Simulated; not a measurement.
**Pb: response to strain**

Aim: deform Pb (equal xx and yy strain of -1 %) and compute stress, forces and field gradients with LAPW, PAW and all-electron datasets made for the crystal.

Program: an electronic-structure code. Level of theory: DFT PBEsol, scalar-relativistic. These are calculated values, not measurements.

## 1. The system as given

The structure is hexagonal, space group P6_3/mmc (No. 194). The conventional cell has a = 3.480 Å, b = 3.480 Å, c = 5.590 Å, α = 90.00°, β = 90.00°, γ = 120.00°. Around Pb (site symmetry -6m2) lie 12 Pb at 3.44 to 3.48 Å.

As a file:

```cif
data_structure
_symmetry_space_group_name_H-M 'P 1'
_symmetry_Int_Tables_number 1
_cell_length_a 3.4800
_cell_length_b 3.4800
_cell_length_c 5.5900
_cell_angle_alpha 90.000
_cell_angle_beta 90.000
_cell_angle_gamma 120.000
_cell_volume 58.63
loop_
_atom_site_label
_atom_site_type_symbol
_atom_site_fract_x
_atom_site_fract_y
_atom_site_fract_z
_atom_site_occupancy
Pb1 Pb 0.33333 0.66667 0.25000 1
Pb2 Pb 0.66667 0.33333 0.75000 1
```

Atoms are numbered in the order of the input: Pb1, Pb2.

## 2. The deformed structure

Space group P6_3/mmc before, P6_3/mmc after.

## 3. All-electron LAPW

Input file input.yaml:

```yaml
crystal:
  lattice:
    - [3.4452006837, 0.0, 0.0]
    - [-1.7226003418, 2.9836313132, 0.0]
    - [0.0, 0.0, 5.59]
  atoms:
    - { symbol: Pb, position: [0.3333333333, 0.6666666667, 0.25] }
    - { symbol: Pb, position: [0.6666666667, 0.3333333333, 0.75] }
kpoints:
  mp_grid: { grid: [12, 12, 7] }
  band_path:
    path:
      - [0.0, 0.0, 0.0]
      - [0.5, 0.0, 0.0]
      - [0.3333333333, 0.3333333333, 0.0]
      - [0.0, 0.0, 0.0]
      - [0.0, 0.0, 0.5]
      - [0.5, 0.0, 0.5]
      - [0.3333333333, 0.3333333333, 0.5]
      - [0.0, 0.0, 0.5]
      - [0.5, 0.0, 0.5]
    npoints: 5
scf:
  occupations: { method: fermi_dirac, width: 0.05 }
hamiltonian:
  xc: pbesol
  pseudopotentials: { kind: all_electron, lapw: { basis_error: 0.0005 } }
output:
  forces: true
  stress: true
  eigenvalues: true
```

Command:

```
$ dft run input.yaml --threads 1 --pin off --max-ram 3072MiB --backend cpu --events-out ev --progress --plain --runs-dir out
```

The log of the run (excerpt; [...] marks lines left out):

```text
LAPW: plane waves up to 6.791 Å⁻¹, error target 5.0e-4 eV per atom; small_component_spin mean_spin; Pb in spheres of 1.715 Å, 36 of its electrons in bands, Dirac shells []
[...]
Pseudopotentials: kind: all_electron
Pseudopotential: Pb, LAPW, valence charge 36, Koelling and Harmon's equation, gaussian nucleus
Functional definition: PBEsol
[...]
Crystal: 2 atoms, lattice volume = 57.461 Å³
Basis set: ecut = 175.71447787887487 eV, 313 PW (Γ), exchange–correlation at level 2
Bands: 44, of which v1, the nominal top of the filled ones, is band 36 counted from 1 (35 counted from 0)
Symmetry: 24 space group operations
Space group: P63/mmc (ITA 194), of the structure as read, at distance tolerance 3.9e-5 Å
k-points: 76 of 1008
[...]
SCF iter   1: F=—  HF=-1135830.309028 eV  |F-HF|=—  |Δ(HF+E_count)|=         —  Δρ=3.50e-3  dr2=5.18e-3  ethr=7.12e-6  ⟨swp⟩=3.9  Hψ=22195  notcnv=0
[...]
SCF iter   6: F=-1135830.276543 eV  HF=-1135830.276543 eV  |F-HF|=2.96e-8  |Δ(HF+E_count)|=   2.66e-6  Δρ=9.27e-6  dr2=3.92e-8  ethr=4.19e-9  ⟨swp⟩=2.1  Hψ=9827  notcnv=0
[...]
NSCF: frozen V_eff on 41 k-points
SCF converged after 6 iterations
Free energy (F): -1135830.276543 eV
[...]
E sigma→0 (E₀):  -1135830.270790 eV
Entropy (-TS):   -0.011507 eV (-5.754 meV/atom)
Fermi energy:    16.530070 eV
[...]
--- Forces (eV/Å), atoms counted from 1 ---
  atom   1  Pb    -0.00000000     0.00000000    -0.00000000
  atom   2  Pb     0.00000000    -0.00000000     0.00000000
[...]
--- Stress (GPa, compression-positive) ---
        2.077710       0.000000       0.000000
        0.000000       2.077710      -0.000000
        0.000000      -0.000000       2.079839
  P = ⅓ Tr σ = 2.0784 GPa (20.784 kbar)
--- Band table (eV; the first three rows and the last of 76) ---
[...]
```

Wall time 26 s (1 thread of Arm Neoverse V2, shared host); peak memory 0.43 GiB.

In short: pressure 2.08 GPa; no gap.

## 4. PAW on the default files

Input file input.yaml:

```yaml
crystal:
  lattice:
    - [3.4452006837, 0.0, 0.0]
    - [-1.7226003418, 2.9836313132, 0.0]
    - [0.0, 0.0, 5.59]
  atoms:
    - { symbol: Pb, position: [0.3333333333, 0.6666666667, 0.25] }
    - { symbol: Pb, position: [0.6666666667, 0.3333333333, 0.75] }
kpoints:
  mp_grid: { grid: [12, 12, 7] }
scf:
  occupations: { method: fermi_dirac, width: 0.05 }
hamiltonian:
  xc: pbesol
  pseudopotentials: { kind: paw }
output:
  forces: true
  stress: true
  eigenvalues: true
  efg: { contact_densities: true }
  write_density: true
  write_potential: true
  elf: true
  volumetric_format: npy
```

Command:

```
$ dft run input.yaml --threads 1 --pin off --max-ram 3072MiB --backend cpu --events-out ev --progress --plain --runs-dir out
```

The log of the run (excerpt; [...] marks lines left out):

```text
Pb: output.efg is read without spin–orbit coupling, which moves field gradients at and beside such atoms by some per cent and up to a factor of two; PAW files take it under magnetization.noncollinear and magnetization.spin_orbit
[...]
Pseudopotentials: kind: paw
Pseudopotential: Pb, paw, valence charge 14, recommended cutoff 420 eV (normal)
[... 1 set-up line as earlier in the session ...]
[...]
Crystal: 2 atoms, lattice volume = 57.461 Å³
Basis set: ecut = 420 eV, 1099 PW (Γ), exchange–correlation on 48×48×80 points (8 copies of the dense FFT grid, shifted against one another)
Bands: 18, of which v1, the nominal top of the filled ones, is band 14 counted from 1 (13 counted from 0)
[... 2 set-up lines as earlier in the session ...]
k-points: 76 of 1008
[...]
  atom   1  Pb     0.00000000     0.00000000     0.00000000
  atom   2  Pb    -0.00000000    -0.00000000    -0.00000000
[...]
--- Stress (GPa, compression-positive) ---
        2.066620       0.000000       0.000000
        0.000000       2.066620      -0.000000
        0.000000      -0.000000       2.078358
  P = ⅓ Tr σ = 2.0705 GPa (20.705 kbar)
--- PAW observables at the nuclei: V_zz in 10²¹ V/m², potentials from the cell's mean, atoms counted from 1 ---
  atom   1  Pb V_zz =    -0.776997   η = 0.0000   by run symmetry: allowed
            electrostatic potential = -17483.055323 V   contact ρ = 16511724.355842 e/Å³
  atom   2  Pb V_zz =    -0.776997   η = 0.0000   by run symmetry: allowed
            electrostatic potential = -17483.055323 V   contact ρ = 16511724.355842 e/Å³
--- Band table (eV; the first three rows and the last of 76) ---
  k-point 0: bands = ["-5.4963", "-5.4471", "-5.4204", "-5.4204", "-5.3943", "-5.3943", "-5.3448", "-5.3448", "-5.1433", "-5.1433", "-0.5381", "3.4862", "7.1250", "17.3929", "17.3929", "19.3161", "19.3161", "19.7170"]
[...]
```

It took 5.3 s on 1 thread of Arm Neoverse V2, shared host; peak memory 0.41 GiB.

In short: pressure 2.07 GPa; no gap; Vzz Pb1 -0.78 (η = 0.00) (10²¹ V/m²).

Density in a lattice plane of the grid's cell (edges 3.45 and 5.59 Å, at 0.333 of the third edge), which holds Pb.

Ten even steps from '0' (0.09 e/Å³) to '9' (9.76 e/Å³):
```
00000000000000
00000000011000
00000001233210
00000012577420
00000013799521
00000012577420
00000001233210
00000000011000
00000000000000
00000000000000
00000000000000
00000000000000
00000000000000
00000000000000
00000000000000
00000000000000
00000000000000
00000000000000
00000000000000
00000000000000
```
Columns run along the first of these edges and rows up along the second, over one cell in 14 and 20 even steps from the bottom left corner. Atoms in the plane (fractional): Pb at (0.67, 0.75).

ELF in the same plane.

Ten even steps from '0' (0.00) to '9' (0.41):
```
54444678899887
75446789999998
86557899645799
87557996100379
87567994000169
87557996100379
86557899645799
75446789999998
54444678899887
44444456777765
56666555555555
77887655444456
88888765444567
89999876544567
89999876544567
89999876544567
88888765444567
77887655444456
56666555555555
44444456777765
```
Columns run along the first of these edges and rows up along the second, over one cell in 14 and 20 even steps from the bottom left corner. Atoms in the plane (fractional): Pb at (0.67, 0.75).

Both are smooth fields of the valence electrons: close to the nuclei they are not physical.

## 5. All-electron PAW on datasets made for the crystal

Changes to input.yaml since step 4:

```diff
@@ -14,3 +14,3 @@
   xc: pbesol
-  pseudopotentials: { kind: paw }
+  pseudopotentials: { kind: all_electron, datasets: crystal }
 output:
@@ -20,5 +20 @@
   efg: { contact_densities: true }
-  write_density: true
-  write_potential: true
-  elf: true
-  volumetric_format: npy
```

Command:

```
$ dft run input.yaml --threads 1 --pin off --max-ram 3072MiB --backend cpu --events-out ev --progress --plain --runs-dir out
```

The log of the run (excerpt; [...] marks lines left out):

```text
[...]
band count auto-derived: 20 (N_el = 28.0; filled up to band 14; 18 by the electrons, moments and atoms)
Pb: output.efg is read without spin–orbit coupling, which moves field gradients at and beside such atoms by some per cent and up to a factor of two; PAW files take it under magnetization.noncollinear and magnetization.spin_orbit
[...]
[... 1 set-up line as earlier in the session ...]
Pseudopotential: Pb, paw, valence charge 14, recommended cutoff 260 eV (normal), Koelling and Harmon's equation, gaussian nucleus
[... 1 set-up line as earlier in the session ...]
[...]
Crystal: 2 atoms, lattice volume = 57.461 Å³
Basis set: ecut = 260 eV, 549 PW (Γ), exchange–correlation on 40×40×60 points (8 copies of the dense FFT grid, shifted against one another)
Bands: 20, of which v1, the nominal top of the filled ones, is band 14 counted from 1 (13 counted from 0)
[... 1 set-up line as earlier in the session ...]
[...]
  atom   1  Pb     0.00000000     0.00000000     0.00000000
  atom   2  Pb    -0.00000000    -0.00000000    -0.00000000
[...]
--- Stress (GPa, compression-positive) ---
        2.077932       0.000000       0.000000
        0.000000       2.077932      -0.000000
        0.000000      -0.000000       2.079848
  P = ⅓ Tr σ = 2.0786 GPa (20.786 kbar)
--- PAW observables at the nuclei: V_zz in 10²¹ V/m², potentials from the cell's mean, atoms counted from 1 ---
  atom   1  Pb V_zz =    -0.764142   η = 0.0000   by run symmetry: allowed
            electrostatic potential = -17479.930384 V   contact ρ = 16500247.873859 e/Å³
  atom   2  Pb V_zz =    -0.764142   η = 0.0000   by run symmetry: allowed
            electrostatic potential = -17479.930384 V   contact ρ = 16500247.873859 e/Å³
--- Band table (eV; the first three rows and the last of 76) ---
  k-point 0: bands = ["-0.5403", "-0.4912", "-0.4644", "-0.4644", "-0.4383", "-0.4383", "-0.3889", "-0.3889", "-0.1875", "-0.1875", "4.4213", "8.4455", "12.0838", "22.3517", "22.3517", "24.2751", "24.2751", "24.6756"]
[...]
```

Wall time 7.7 s (1 thread of Arm Neoverse V2, shared host); peak memory 0.43 GiB.

In short: pressure 2.08 GPa; no gap; Vzz Pb1 -0.76 (η = 0.00) (10²¹ V/m²).

## 6. Stress and forces compared

Stress (GPa, compression positive):

| method | xx | yy | zz | yz | xz | xy |
| --- | --- | --- | --- | --- | --- | --- |
| LAPW | 2.08 | 2.08 | 2.08 | 0.00 | 0.00 | 0.00 |
| PAW | 2.07 | 2.07 | 2.08 | 0.00 | 0.00 | 0.00 |
| crystal datasets | 2.08 | 2.08 | 2.08 | 0.00 | 0.00 | 0.00 |

```
          method  pressure (GPa)  Vzz Pb1 (10²¹ V/m²)  SCF cycles, all passes
            LAPW            2.08                    –                       6
             PAW            2.07                -0.78                       7
crystal datasets            2.08                -0.76                       7
```

## 7. What came out

| quantity | value |
| --- | --- |
| pressure | LAPW 2.08, PAW 2.07, crystal datasets 2.08 GPa |
| largest shear or deviatoric stress (LAPW) | 0.00 GPa |

The largest part of the stress beyond the pressure is 0.00 GPa in size, in the zz component; the atoms are carried along and not relaxed. No run of the undeformed cell stands beside it, so the pressure holds what the given cell had before the change. PAW: stress within 0.01 GPa of LAPW. Crystal datasets: stress within 0.01 GPa of LAPW. Spin-orbit coupling is left out, though the cell holds Pb; in elements this heavy it can shift bands and gaps by tenths of an eV.
